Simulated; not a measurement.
# V3O5: one candidate structure, part 2 of 3

Where does V3O5 go from the start given, structure listed in a database for this formula (P-1, No. 2)?

DFT PBE, scalar-relativistic, plane waves, PAW.

## 3. Rough relaxation on the coarse mesh

input.yaml reads:

```yaml
crystal:
  lattice:
    - [5.1890607703, 0.0, 0.0]
    - [-2.5466695087, 5.1022797893, 0.0]
    - [-0.0710032524, -2.6703766702, 6.5738420661]
  atoms:
    - { symbol: V, position: [0.632249, 0.762387, 0.22299], spin: 1.11 }
    - { symbol: V, position: [0.628452, 0.758754, 0.720518], spin: 1.54 }
    - { symbol: V, position: [0.367751, 0.237613, 0.77701], spin: 1.11 }
    - { symbol: V, position: [0.371548, 0.241246, 0.279482], spin: 1.54 }
    - { symbol: V, position: [0.0, 0.5, 0.5], spin: 1.67 }
    - { symbol: V, position: [0.0, 0.5, 0.0], spin: 1.61 }
    - { symbol: O, position: [0.193962, 0.49093, 0.747054] }
    - { symbol: O, position: [0.806038, 0.50907, 0.252946] }
    - { symbol: O, position: [0.053459, 0.897136, 0.666727] }
    - { symbol: O, position: [0.346998, 0.87206, 0.161507] }
    - { symbol: O, position: [0.946541, 0.102864, 0.333273] }
    - { symbol: O, position: [0.653002, 0.12794, 0.838493] }
    - { symbol: O, position: [0.728699, 0.66233, 0.947875] }
    - { symbol: O, position: [0.419157, 0.654189, 0.43763] }
    - { symbol: O, position: [0.271301, 0.33767, 0.052125] }
    - { symbol: O, position: [0.580843, 0.345811, 0.56237] }
basis:
  ecutwfc: 420
kpoints:
  mp_grid: { grid: [4, 4, 4] }
hamiltonian:
  xc: pbe
scf:
  occupations: { method: gaussian, width: 0.1 }
  lower_state_search: "off"
output:
  forces: true
  stress: true
  eigenvalues: true
  populations: true
magnetization:
  spin_polarized: true
relax:
  adjacent_minimum: "off"
  f_tol: 0.04
  max_steps: 70
  cell: { stress_tol: 0.4 }
```

Launch:

```sh
$ dft run input.yaml --threads 4 --pin off --max-ram 10240MiB --backend cpu --events-out ev --progress --plain --runs-dir out
```

The log of the run:

```text
Warning: RAYON_NUM_THREADS=4 ignored (pool sized by the plan → 4); use --threads N
Engine: dft, x86_64-unknown-linux-gnu
Pseudopotentials: kind: paw
Pseudopotential: V, paw, valence charge 13, recommended cutoff 420 eV (normal), V.paw
Pseudopotential: O, paw, valence charge 6, recommended cutoff 420 eV (normal), O.paw
Functional definition: PBE
  parameter kappa = 0.804
  parameter beta = 0.06672455060314922
  exchange = pbe_x(kappa = kappa, mu = beta*pi^2/3)
  correlation = pbe_c(beta = beta)
Crystal: 16 atoms, lattice volume = 174.049 Å³
Basis set: ecut = 420 eV, 3429 PW (Γ), exchange–correlation on 72×80×96 points (8 copies of the dense FFT grid, shifted against one another)
Bands: 90, of which v1, the nominal top of the filled ones, is band 69 counted from 1 (68 counted from 0)
Symmetry: 2 space group operations
Space group: P-1 (ITA 2), of the structure as read, at distance tolerance 5.6e-5 Å
Magnetic group: BNS 2.4 (UNI 4), of the structure as read, at distance tolerance 5.6e-5 Å
k-points: 36 of 64
Non-local potential: V, projectors of the file, l = 0: 3, l = 1: 2, l = 2: 3, l = 3: 1
Non-local potential: O, projectors of the file, l = 0: 2, l = 1: 2, l = 2: 1
PAW form: soft (Blöchl's): semilocal exchange-correlation on the pseudo side does not see the compensation charge
PAW one-centre angular grid: V, 590 points (default); XC on 64 Gauss nodes
PAW one-centre angular grid: O, 110 points (default); XC on 64 Gauss nodes
Initial density: superposition of atomic densities (chi_scale 0.1, normalization cell, long waves kept (reshape's long-wave potential 0.03 eV rms))
Starting moments: Σ|m| = 8.58 μB on 6 of 16 sites
Initial wavefunctions: pseudopotential atomic-orbital guess
Functional: x = pbe(κ = 0.804, μ = 0.2195149727645171), c = pbe(β = 0.06672455060314922)
SCF iter   1: F=—  HF=-23161.795590 eV  |F-HF|=—  |Δ(HF+E_count)|=         —  Δρ=7.73e-2 (↑7.73e-2 ↓3.60e-2)  dr2=2.20e1  dr2_m=1.46e0  M=9.850 μB ∫|m|=10.789 μB  β_m=0.30  ethr=3.10e-3  ⟨swp⟩=4.9  Hψ=21154  notcnv=0
preconditioner: auto → Kerker (q_TF=auto, 2.625 Å⁻¹)  [metal: Δε(μ)=0.004 eV  Ē_g=8.446 eV  σ=0.100 eV  W_gap=0.02  n_scr=52 (ndim 8)  ℏωp=26.7 eV  f_vac=0.000  D(μ)=11.90/eV (n_scr^D=118)]
spin=Collinear: Kerker preconditioning applied to the charge; magnetization (m = ρ↑ − ρ↓) channel mixes plain (no charge-response kernel on spin).
SCF iter   2: F=—  HF=-23160.642623 eV  |F-HF|=—  |Δ(HF+E_count)|=    1.15e0  Δρ=6.77e-2 (↑6.77e-2 ↓2.14e-2)  dr2=1.56e1  dr2_m=1.63e0  M=9.692 μB ∫|m|=10.312 μB  β_m=0.30  ethr=3.10e-3  ⟨swp⟩=2.0  Hψ=12119  notcnv=0  defer=723
SCF iter   3: F=—  HF=-23160.756861 eV  |F-HF|=—  |Δ(HF+E_count)|=   1.14e-1  Δρ=5.81e-2 (↑5.81e-2 ↓1.81e-2)  dr2=1.12e1  dr2_m=1.22e0  M=9.998 μB ∫|m|=10.788 μB  β_m=0.30  ethr=3.10e-3  ⟨swp⟩=2.5  Hψ=12434  notcnv=0  defer=597
SCF iter   4: F=—  HF=-23160.486799 eV  |F-HF|=—  |Δ(HF+E_count)|=   2.70e-1  Δρ=1.91e-2 (↑1.91e-2 ↓1.33e-2)  dr2=1.43e0  dr2_m=1.82e-1  M=10.000 μB ∫|m|=10.873 μB  β_m=1.00  ethr=3.10e-3  ⟨swp⟩=3.0  Hψ=11130  notcnv=0  defer=613
SCF iter   5: F=—  HF=-23160.588702 eV  |F-HF|=—  |Δ(HF+E_count)|=   1.02e-1  Δρ=3.31e-2 (↑3.31e-2 ↓5.16e-3)  dr2=3.16e0  dr2_m=3.99e-1  M=10.000 μB ∫|m|=10.989 μB  β_m=0.30  ethr=1.03e-3  ⟨swp⟩=3.2  Hψ=11450  notcnv=0  defer=645
SCF iter   6: F=—  HF=-23160.562410 eV  |F-HF|=—  |Δ(HF+E_count)|=   2.63e-2  Δρ=1.66e-2 (↑1.66e-2 ↓5.45e-3)  dr2=1.03e0  dr2_m=7.93e-2  M=10.000 μB ∫|m|=11.041 μB  β_m=0.30  ethr=1.03e-3  ⟨swp⟩=2.5  Hψ=7603  notcnv=0  defer=681
SCF iter   7: F=—  HF=-23160.588193 eV  |F-HF|=—  |Δ(HF+E_count)|=   2.58e-2  Δρ=1.63e-2 (↑1.63e-2 ↓3.31e-3)  dr2=7.30e-1  dr2_m=1.05e-1  M=10.000 μB ∫|m|=11.090 μB  β_m=0.30  ethr=7.45e-4  ⟨swp⟩=2.5  Hψ=7697  notcnv=0  defer=674
SCF iter   8: F=—  HF=-23160.632981 eV  |F-HF|=—  |Δ(HF+E_count)|=   4.48e-2  Δρ=2.00e-2 (↑2.00e-2 ↓2.99e-3)  dr2=1.27e0  dr2_m=1.34e-1  M=10.000 μB ∫|m|=11.109 μB  β_m=0.30  ethr=5.29e-4  ⟨swp⟩=2.2  Hψ=6933  notcnv=0  defer=677
SCF iter   9: F=—  HF=-23160.596316 eV  |F-HF|=—  |Δ(HF+E_count)|=   3.67e-2  Δρ=2.73e-3 (↑2.73e-3 ↓2.50e-3)  dr2=1.90e-2  dr2_m=5.93e-3  M=10.000 μB ∫|m|=11.109 μB  β_m=0.30  ethr=5.29e-4  ⟨swp⟩=2.4  Hψ=7309  notcnv=0  defer=696
SCF iter  10: F=—  HF=-23160.609373 eV  |F-HF|=—  |Δ(HF+E_count)|=   1.31e-2  Δρ=5.25e-3 (↑5.25e-3 ↓1.48e-3)  dr2=5.23e-2  dr2_m=1.53e-2  M=10.000 μB ∫|m|=11.114 μB  β_m=0.30  ethr=1.38e-5  ⟨swp⟩=2.0  Hψ=9711  notcnv=0  defer=716
SCF iter  11: F=—  HF=-23160.612911 eV  |F-HF|=—  |Δ(HF+E_count)|=   3.54e-3  Δρ=1.82e-3 (↑1.82e-3 ↓9.63e-4)  dr2=3.48e-3  dr2_m=2.72e-3  M=10.000 μB ∫|m|=11.127 μB  β_m=0.30  ethr=1.38e-5  ⟨swp⟩=2.1  Hψ=8078  notcnv=0  defer=716
SCF iter  12: F=—  HF=-23160.614430 eV  |F-HF|=—  |Δ(HF+E_count)|=   1.52e-3  Δρ=8.46e-4 (↑8.46e-4 ↓7.99e-4)  dr2=6.33e-4  dr2_m=8.84e-4  M=10.000 μB ∫|m|=11.134 μB  β_m=0.30  ethr=2.52e-6  ⟨swp⟩=2.3  Hψ=8027  notcnv=0  defer=716
Mixer restart at iter 12: flushing history
spin-set hold released at iteration 12 (site moments contracting): the magnetisation degrees of freedom join the quasi-Newton model from the next iteration; the mixer history was flushed
SCF iter  13: F=—  HF=-23160.615438 eV  |F-HF|=—  |Δ(HF+E_count)|=   1.01e-3  Δρ=1.34e-3 (↑1.34e-3 ↓5.80e-4)  dr2=2.18e-3  dr2_m=1.34e-3  M=10.000 μB ∫|m|=11.139 μB  β_m=0.65  ethr=4.59e-7  ⟨swp⟩=2.2  Hψ=9104  notcnv=0  defer=716
SCF iter  14: F=—  HF=-23160.616685 eV  |F-HF|=—  |Δ(HF+E_count)|=   1.25e-3  Δρ=1.21e-3 (↑1.21e-3 ↓4.38e-4)  dr2=5.28e-3  dr2_m=4.81e-4  M=10.000 μB ∫|m|=11.150 μB  β_m=0.60  ethr=4.59e-7  ⟨swp⟩=2.0  Hψ=10795  notcnv=0  defer=716
SCF iter  15: F=—  HF=-23160.617057 eV  |F-HF|=—  |Δ(HF+E_count)|=   3.72e-4  Δρ=9.24e-4 (↑9.24e-4 ↓6.64e-5)  dr2=2.62e-3  dr2_m=3.16e-4  M=10.000 μB ∫|m|=11.162 μB  β_m=0.52  ethr=4.59e-7  ⟨swp⟩=2.0  Hψ=10468  notcnv=0  defer=716
SCF iter  16: F=—  HF=-23160.617006 eV  |F-HF|=—  |Δ(HF+E_count)|=   5.04e-5  Δρ=5.63e-4 (↑5.63e-4 ↓5.79e-5)  dr2=8.82e-4  dr2_m=1.15e-4  M=10.000 μB ∫|m|=11.161 μB  β_m=0.47  ethr=4.59e-7  ⟨swp⟩=2.0  Hψ=7558  notcnv=0  defer=716
SCF iter  17: F=—  HF=-23160.616995 eV  |F-HF|=—  |Δ(HF+E_count)|=   1.14e-5  Δρ=2.72e-4 (↑2.72e-4 ↓5.62e-5)  dr2=2.17e-4  dr2_m=2.60e-5  M=10.000 μB ∫|m|=11.161 μB  β_m=0.40  ethr=4.59e-7  ⟨swp⟩=1.1  Hψ=5765  notcnv=0  defer=716
SCF iter  18: F=—  HF=-23160.616987 eV  |F-HF|=—  |Δ(HF+E_count)|=   8.10e-6  Δρ=8.96e-5 (↑8.96e-5 ↓3.23e-5)  dr2=1.86e-5  dr2_m=2.63e-6  M=10.000 μB ∫|m|=11.162 μB  β_m=0.42  ethr=1.57e-7  ⟨swp⟩=1.1  Hψ=5765  notcnv=0  defer=716
SCF iter  19: F=—  HF=-23160.617154 eV  |F-HF|=—  |Δ(HF+E_count)|=   1.67e-4  Δρ=4.06e-5 (↑4.06e-5 ↓1.63e-5)  dr2=4.54e-6  dr2_m=5.34e-7  M=10.000 μB ∫|m|=11.162 μB  β_m=0.50  ethr=1.35e-8  ⟨swp⟩=1.5  Hψ=7107  notcnv=0  defer=720
SCF iter  20: F=—  HF=-23160.617155 eV  |F-HF|=—  |Δ(HF+E_count)|=   1.12e-6  Δρ=1.24e-5 (↑1.24e-5 ↓8.11e-6)  dr2=8.50e-7  dr2_m=4.51e-8  M=10.000 μB ∫|m|=11.162 μB  β_m=0.66  ethr=3.29e-9  ⟨swp⟩=2.7  Hψ=9431  notcnv=0  defer=720
SCF iter  21: F=—  HF=-23160.617155 eV  |F-HF|=—  |Δ(HF+E_count)|=   2.63e-7  Δρ=6.53e-6 (↑6.53e-6 ↓4.42e-6)  dr2=2.81e-7  dr2_m=1.05e-8  M=10.000 μB ∫|m|=11.162 μB  β_m=0.69  ethr=6.16e-10  ⟨swp⟩=2.0  Hψ=8259  notcnv=0  defer=720
SCF iter  22: F=—  HF=-23160.617155 eV  |F-HF|=—  |Δ(HF+E_count)|=   3.51e-8  Δρ=5.43e-6 (↑5.43e-6 ↓2.81e-6)  dr2=1.47e-7  dr2_m=6.68e-9  M=10.000 μB ∫|m|=11.162 μB  β_m=0.64  ethr=2.04e-10  ⟨swp⟩=2.0  Hψ=8474  notcnv=0  defer=720
SCF iter  23: F=—  HF=-23160.617155 eV  |F-HF|=—  |Δ(HF+E_count)|=   6.26e-9  Δρ=8.00e-6 (↑8.00e-6 ↓1.19e-6)  dr2=2.11e-7  dr2_m=2.34e-8  M=10.000 μB ∫|m|=11.162 μB  β_m=0.55  ethr=7.25e-11  ⟨swp⟩=9.0  Hψ=21468  notcnv=0
SCF iter  24: F=-23160.617155 eV  HF=-23160.617155 eV  |F-HF|=7.46e-9  |Δ(HF+E_count)|=   3.45e-9  Δρ=1.62e-6 (↑1.62e-6 ↓1.16e-6)  dr2=1.87e-8  dr2_m=2.67e-10  M=10.000 μB ∫|m|=11.162 μB  ethr=7.25e-11  ⟨swp⟩=2.0  Hψ=14105  notcnv=0
SCF 1 converged in 24 iterations: F = -23160.617155 eV  dr2 = 1.87e-8
relax step   1: F+E_penalty+E_count = -23160.61715514 eV  Δ(F+E_penalty+E_count) = +0.000e0 eV  max|allowed force component| = 6.750e-1 eV/Å  Δτ_max = 0.0000 Å  P = -9.562 GPa  Ω = 174.049 Å³  (24 SCF iters, dr2 threshold 1.00e-7 eV, accepted)
[... from here on, the SCF cycles and remarks between the steps are left out ...]
relax step   2: F+E_penalty+E_count = -23161.05437380 eV  Δ(F+E_penalty+E_count) = -4.372e-1 eV  max|allowed force component| = 6.839e-1 eV/Å  Δτ_max = 0.0409 Å  P = -3.305 GPa  Ω = 167.994 Å³  energy of the carried Pulay correction = +2.797e-2 eV  (13 SCF iters, dr2 threshold 1.60e-6 eV, accepted)
relax step   3: F+E_penalty+E_count = -23161.20116064 eV  Δ(F+E_penalty+E_count) = -1.468e-1 eV  max|allowed force component| = 2.844e-1 eV/Å  Δτ_max = 0.0400 Å  P = +1.524 GPa  Ω = 163.810 Å³  energy of the carried Pulay correction = +4.788e-2 eV  (14 SCF iters, dr2 threshold 1.60e-6 eV, accepted)
relax step   4: F+E_penalty+E_count = -23161.22451085 eV  Δ(F+E_penalty+E_count) = -2.335e-2 eV  max|allowed force component| = 4.621e-2 eV/Å  Δτ_max = 0.0268 Å  P = +0.067 GPa  Ω = 164.843 Å³  energy of the carried Pulay correction = +4.292e-2 eV  (13 SCF iters, dr2 threshold 1.60e-6 eV, accepted)
relax step   5: F+E_penalty+E_count = -23161.22562424 eV  Δ(F+E_penalty+E_count) = -1.113e-3 eV  max|allowed force component| = 1.841e-2 eV/Å  Δτ_max = 0.0071 Å  P = -0.024 GPa  Ω = 164.901 Å³  energy of the carried Pulay correction = +4.264e-2 eV  (11 SCF iters, dr2 threshold 4.04e-7 eV, accepted)
relax step   6: F+E_penalty+E_count = -23161.19659740 eV  Δ(F+E_penalty+E_count) = +2.903e-2 eV  max|allowed force component| = 1.889e-2 eV/Å  Δτ_max = 0.0000 Å  P = -0.355 GPa  Ω = 164.901 Å³  stress off target by 5.46e-1 GPa  SCF on the basis re-selected at this cell (its energy is not comparable with the rows above)  (8 SCF iters)
relax step   7: F+E_penalty+E_count = -23161.19830786 eV  Δ(F+E_penalty+E_count) = -1.710e-3 eV  max|allowed force component| = 5.239e-3 eV/Å  Δτ_max = 0.0025 Å  P = +0.017 GPa  Ω = 164.651 Å³  energy of the carried Pulay correction = +1.182e-3 eV  (9 SCF iters, dr2 threshold 7.44e-7 eV, accepted)
relax step   8: F+E_penalty+E_count = -23161.19718940 eV  Δ(F+E_penalty+E_count) = +1.118e-3 eV  max|allowed force component| = 5.335e-3 eV/Å  Δτ_max = 0.0000 Å  P = +0.009 GPa  Ω = 164.651 Å³  stress off target by 3.42e-2 GPa  SCF on the basis re-selected at this cell (its energy is not comparable with the rows above)  (7 SCF iters)
basis re-selected at this cell: Δ(F+E_penalty+E_count) = +1.118e-3 eV, ΔP = -0.008 GPa vs the last step (what re-selecting the basis moved, of the pressure what is left beyond the Pulay correction that the steps carried, after the strain that the cell walked since its last selection, with what the two solves' SCF thresholds leave and, on support functions, any second-order correction that the steps lacked; it is no measure of the basis error at this ecutwfc). This SCF's stress stands 3.42e-2 GPa from its target on what of the cell is left free (relax.cell.stress_tol is 4.00e-1 GPa) and its largest allowed force component is 5.34e-3 eV/Å (relax.f_tol is 4.00e-2 eV/Å): within both
SCF converged after 7 iterations
Magnetization: 10.0000 μB (74.0000 up, 64.0000 down)
Absolute magnetization: 10.9231 μB (∫|ρ↑−ρ↓|, with the PAW one-centre terms)
Spin contamination: 0.1089 ħ² per cell (⟨S²⟩ above its minimum at these occupations)
Per-site moments (μB) at R_I (Å): [(1.2109411377275372, 0.7616979783964744), (1.2111145147142155, 0.7617398980872202), (1.2109411377275374, 0.7616979783964745), (1.2111145147142164, 0.761739898087221), (1.3922165342649606, 0.8230590098523871), (1.3920620448603813, 0.8230369307165538), (-0.018680285663766123, 0.8323467958403394), (-0.018680285663766297, 0.8323467958403392), (-0.06115239272997573, 0.7616979783964745), (-0.061121741451908525, 0.761739898087221), (-0.06115239272997569, 0.7616979783964744), (-0.06112174145190877, 0.7617398980872202), (-0.024713875578796212, 0.8172648354229843), (-0.02469135364536789, 0.817323055309923), (-0.02471387557879623, 0.8172648354229838), (-0.02469135364536748, 0.8173230553099228)]
Free energy (F): -23161.197189 eV
Harris-Foulkes:  -23161.197189 eV  (|F-HF|=5.78e-10)
Internal energy: -23161.153856 eV  (E = F + TS)
E sigma→0 (E₀):  -23161.175522 eV
Entropy (-TS):   -0.043334 eV (-2.708 meV/atom)
Fermi energy:    11.842444 eV
--- Per-component energies (eV) ---
  E_band       = -1253.374659
  E_kinetic    = 3760.319933
  E_local      = -10250.557363  (includes V_loc(G=0)·N_el)
  E_nonlocal   = 202.255747
  E_hartree    = 4248.601521
  E_xc         = -1516.854597
  E_vxc        = -1928.891063  (∫ρ·V_xc dr)
  E_paw        = -8253.323457  (= ΣΔE_a)
  E_vpaw       = -1533.728909  (= ΣTr[D̂ρ^β])
  E_aug_tail   = 0.026287  (compensation charges beyond the density's cutoff)
  E_ewald      = -11351.621926
  E_smearing   = -0.043334  (= −TS)
  E_closure    = -0.000000  (closes the sum)
  Σ components = -23161.197189   (vs F -23161.197189, Δ=0.00e0)
--- Forces (eV/Å), atoms counted from 1 ---
  atom   1  V      0.00020320     0.00207906     0.00023310
  atom   2  V     -0.00017106     0.00301930     0.00021097
  atom   3  V     -0.00020320    -0.00207906    -0.00023310
  atom   4  V      0.00017106    -0.00301930    -0.00021097
  atom   5  V      0.00000000     0.00000000     0.00000000
  atom   6  V      0.00000000     0.00000000     0.00000000
  atom   7  O     -0.00029711    -0.00005907    -0.00024027
  atom   8  O      0.00029711     0.00005907     0.00024027
  atom   9  O      0.00523989     0.00096073    -0.00234938
  atom  10  O     -0.00533531     0.00180554    -0.00164039
  atom  11  O     -0.00523989    -0.00096073     0.00234938
  atom  12  O      0.00533531    -0.00180554     0.00164039
  atom  13  O      0.00155284    -0.00371936     0.00280994
  atom  14  O     -0.00168879    -0.00389693     0.00259046
  atom  15  O     -0.00155284     0.00371936    -0.00280994
  atom  16  O      0.00168879     0.00389693    -0.00259046
  max |Σ_I F_I| component: 4.34e-19 eV/Å
--- Stress (GPa, compression-positive) ---
        0.000050      -0.005299      -0.001810
       -0.005300       0.005555      -0.018210
       -0.001809      -0.018211       0.022618
  P = ⅓ Tr σ = 0.0094 GPa (0.094 kbar)
--- Band table (eV; the first three rows and the last of 72) ---
  k-point 0 ↑: bands = ["-54.0907", "-54.0824", "-54.0646", "-54.0608", "-53.9852", "-53.9837", "-28.1228", "-28.1046", "-28.0261", "-28.0057", "-27.9907", "-27.9466", "-27.9330", "-27.9149", "-27.9124", "-27.8901", "-27.8760", "-27.8659", "-27.8561", "-27.8386", "-27.8011", "-27.7846", "-27.7623", "-27.7455", "-8.6961", "-7.5510", "-7.5114", "-7.3244", "-7.3027", "-7.2450", "-7.1026", "-6.9959", "-6.9447", "-6.8587", "4.1743", "4.4977", "4.7758", "4.8641", "4.9983", "5.1752", "5.2904", "5.3102", "5.3963", "5.4429", "5.5909", "5.6611", "6.1040", "6.1265", "6.1833", "6.2928", "6.5674", "6.9879", "7.1446", "7.2749", "7.3088", "7.3892", "7.4595", "7.4866", "7.7019", "8.3788", "8.6228", "8.7912", "8.8108", "8.8815", "10.9597", "10.9870", "11.0570", "11.0812", "11.3130", "11.4200", "11.4561", "11.6094", "11.7441", "11.8079", "11.9419", "11.9501", "12.0866", "12.1595", "12.2744", "12.5757", "12.8088", "13.0699", "13.5795", "14.0242", "14.1111", "14.2864", "14.3525", "14.4157", "14.4866", "14.7860"]
[... 3 lines left out ...]
--- Relaxed structure (6 steps of the walk, 6 accepted, 2 SCFs on fresh bases) ---
  F+E_penalty+E_count = -23161.19718940 eV   max|allowed force component| = 5.335e-3 eV/Å   (the final SCF, on the basis selected at the relaxed cell)
  cell:  # Å, volume = 164.6508 Å³
    - [4.980335576064982, -0.02278267490116789, 0.017126493769995404]
    - [-2.466633732565242, 5.049951093538256, -0.022856473369134205]
    - [-0.0347259057447497, -2.6554448950831686, 6.568749788302687]
  atoms:
    - { symbol: V, position: [0.6222570984846039, 0.7573756531893543, 0.218792660553895] }
    - { symbol: V, position: [0.6351092230998616, 0.7573454665954968, 0.7187911509031167] }
    - { symbol: V, position: [0.37774290151539625, 0.2426243468106461, 0.7812073394461051] }
    - { symbol: V, position: [0.3648907769001385, 0.2426545334045036, 0.2812088490968836] }
    - { symbol: V, position: [0.0, 0.5000000000000002, 0.5000000000000001] }
    - { symbol: V, position: [5.312590645178972e-18, 0.5000000000000001, 0.0] }
    - { symbol: O, position: [0.1940516724750766, 0.5000017631699077, 0.7500019069445817] }
    - { symbol: O, position: [0.8059483275249238, 0.4999982368300926, 0.2499980930554184] }
    - { symbol: O, position: [0.042211673211973166, 0.885799579058486, 0.6630574654689025] }
    - { symbol: O, position: [0.34355639152635564, 0.8857700424670656, 0.16303245515282427] }
    - { symbol: O, position: [0.9577883267880268, 0.11420042094151453, 0.33694253453109774] }
    - { symbol: O, position: [0.6564436084736448, 0.11422995753293469, 0.836967544847176] }
    - { symbol: O, position: [0.7395902518742175, 0.6639815983043938, 0.9449742942401801] }
    - { symbol: O, position: [0.4243835427748799, 0.6639942875631101, 0.44497995767212944] }
    - { symbol: O, position: [0.2604097481257829, 0.3360184016956066, 0.05502570575982027] }
    - { symbol: O, position: [0.5756164572251203, 0.33600571243689026, 0.5550200423278707] }
--- Löwdin populations: 16 sites ---
  site symbol       q [e]    m [muB]
     0      V     11.7305     1.6924
     1      V     11.7305     1.6926
     2      V     11.7305     1.6924
     3      V     11.7305     1.6926
     4      V     11.7466     1.8389
     5      V     11.7466     1.8387
     6      O      6.7612    -0.0263
     7      O      6.7612    -0.0263
     8      O      6.6641    -0.0828
     9      O      6.6642    -0.0828
    10      O      6.6641    -0.0828
    11      O      6.6642    -0.0828
    12      O      6.7317    -0.0341
    13      O      6.7317    -0.0341
    14      O      6.7317    -0.0341
    15      O      6.7317    -0.0341
  spilling = 0.003472 (of n_electrons = 138.000000)
```

It took 5.3 min on 4 threads of Intel Xeon Platinum 8488C (Sapphire Rapids), shared host; peak memory 1.3 GiB.

The steps of the relaxation:

| step | energy from step 1 (eV/cell) | largest force component (eV/Å) | pressure (GPa) | volume (Å³) |
| --- | --- | --- | --- | --- |
| 1 | 0.0000 | 0.6750 | -9.56 | 174.05 |
| 2 | -0.4372 | 0.6839 | -3.31 | 167.99 |
| 3 | -0.5840 | 0.2844 | 1.52 | 163.81 |
| 4 | -0.6074 | 0.0462 | 0.07 | 164.84 |
| 5 | -0.6085 | 0.0184 | -0.02 | 164.90 |
| 6 | -0.5794 | 0.0189 | -0.36 | 164.90 |
| 7 | -0.5812 | 0.0052 | 0.02 | 164.65 |
| 8 | -0.5800 | 0.0053 | 0.01 | 164.65 |

Step 1 is the start. Steps 6, 8 each repeat the geometry before them on a plane-wave basis chosen anew, so the energy can jump there without any move.

|  | before | after | change |
| --- | --- | --- | --- |
| a (Å) | 5.189 | 4.980 | -4.0 % |
| b (Å) | 5.703 | 5.620 | -1.4 % |
| c (Å) | 7.096 | 7.085 | -0.1 % |
| α (°) | 109.41 | 109.78 | +0.3 % |
| β (°) | 90.57 | 90.00 | -0.6 % |
| γ (°) | 116.52 | 116.30 | -0.2 % |
| volume (Å³/atom) | 10.88 | 10.29 | -5.4 % |
| shortest distance (Å) | 1.783 | 1.847 | +3.6 % |
| space group (0.01 Å) | P-1 | C2/c | changed |

By site:

| atom | moment in the atom's sphere (μB) | Löwdin electrons |
| --- | --- | --- |
| V1 | 1.21 | 11.73 |
| V2 | 1.21 | 11.73 |
| V3 | 1.21 | 11.73 |
| V4 | 1.21 | 11.73 |
| V5 | 1.39 | 11.75 |
| V6 | 1.39 | 11.75 |
| O7 | -0.02 | 6.76 |
| O8 | -0.02 | 6.76 |
| O9 | -0.06 | 6.66 |
| O10 | -0.06 | 6.66 |
| O11 | -0.06 | 6.66 |
| O12 | -0.06 | 6.66 |
| O13 | -0.02 | 6.73 |
| O14 | -0.02 | 6.73 |
| O15 | -0.02 | 6.73 |
| O16 | -0.02 | 6.73 |

The Löwdin counts miss 0.48 of the 138 electrons, which the atomic orbitals do not span, so they are no charges.

[end of part 2 of 3]
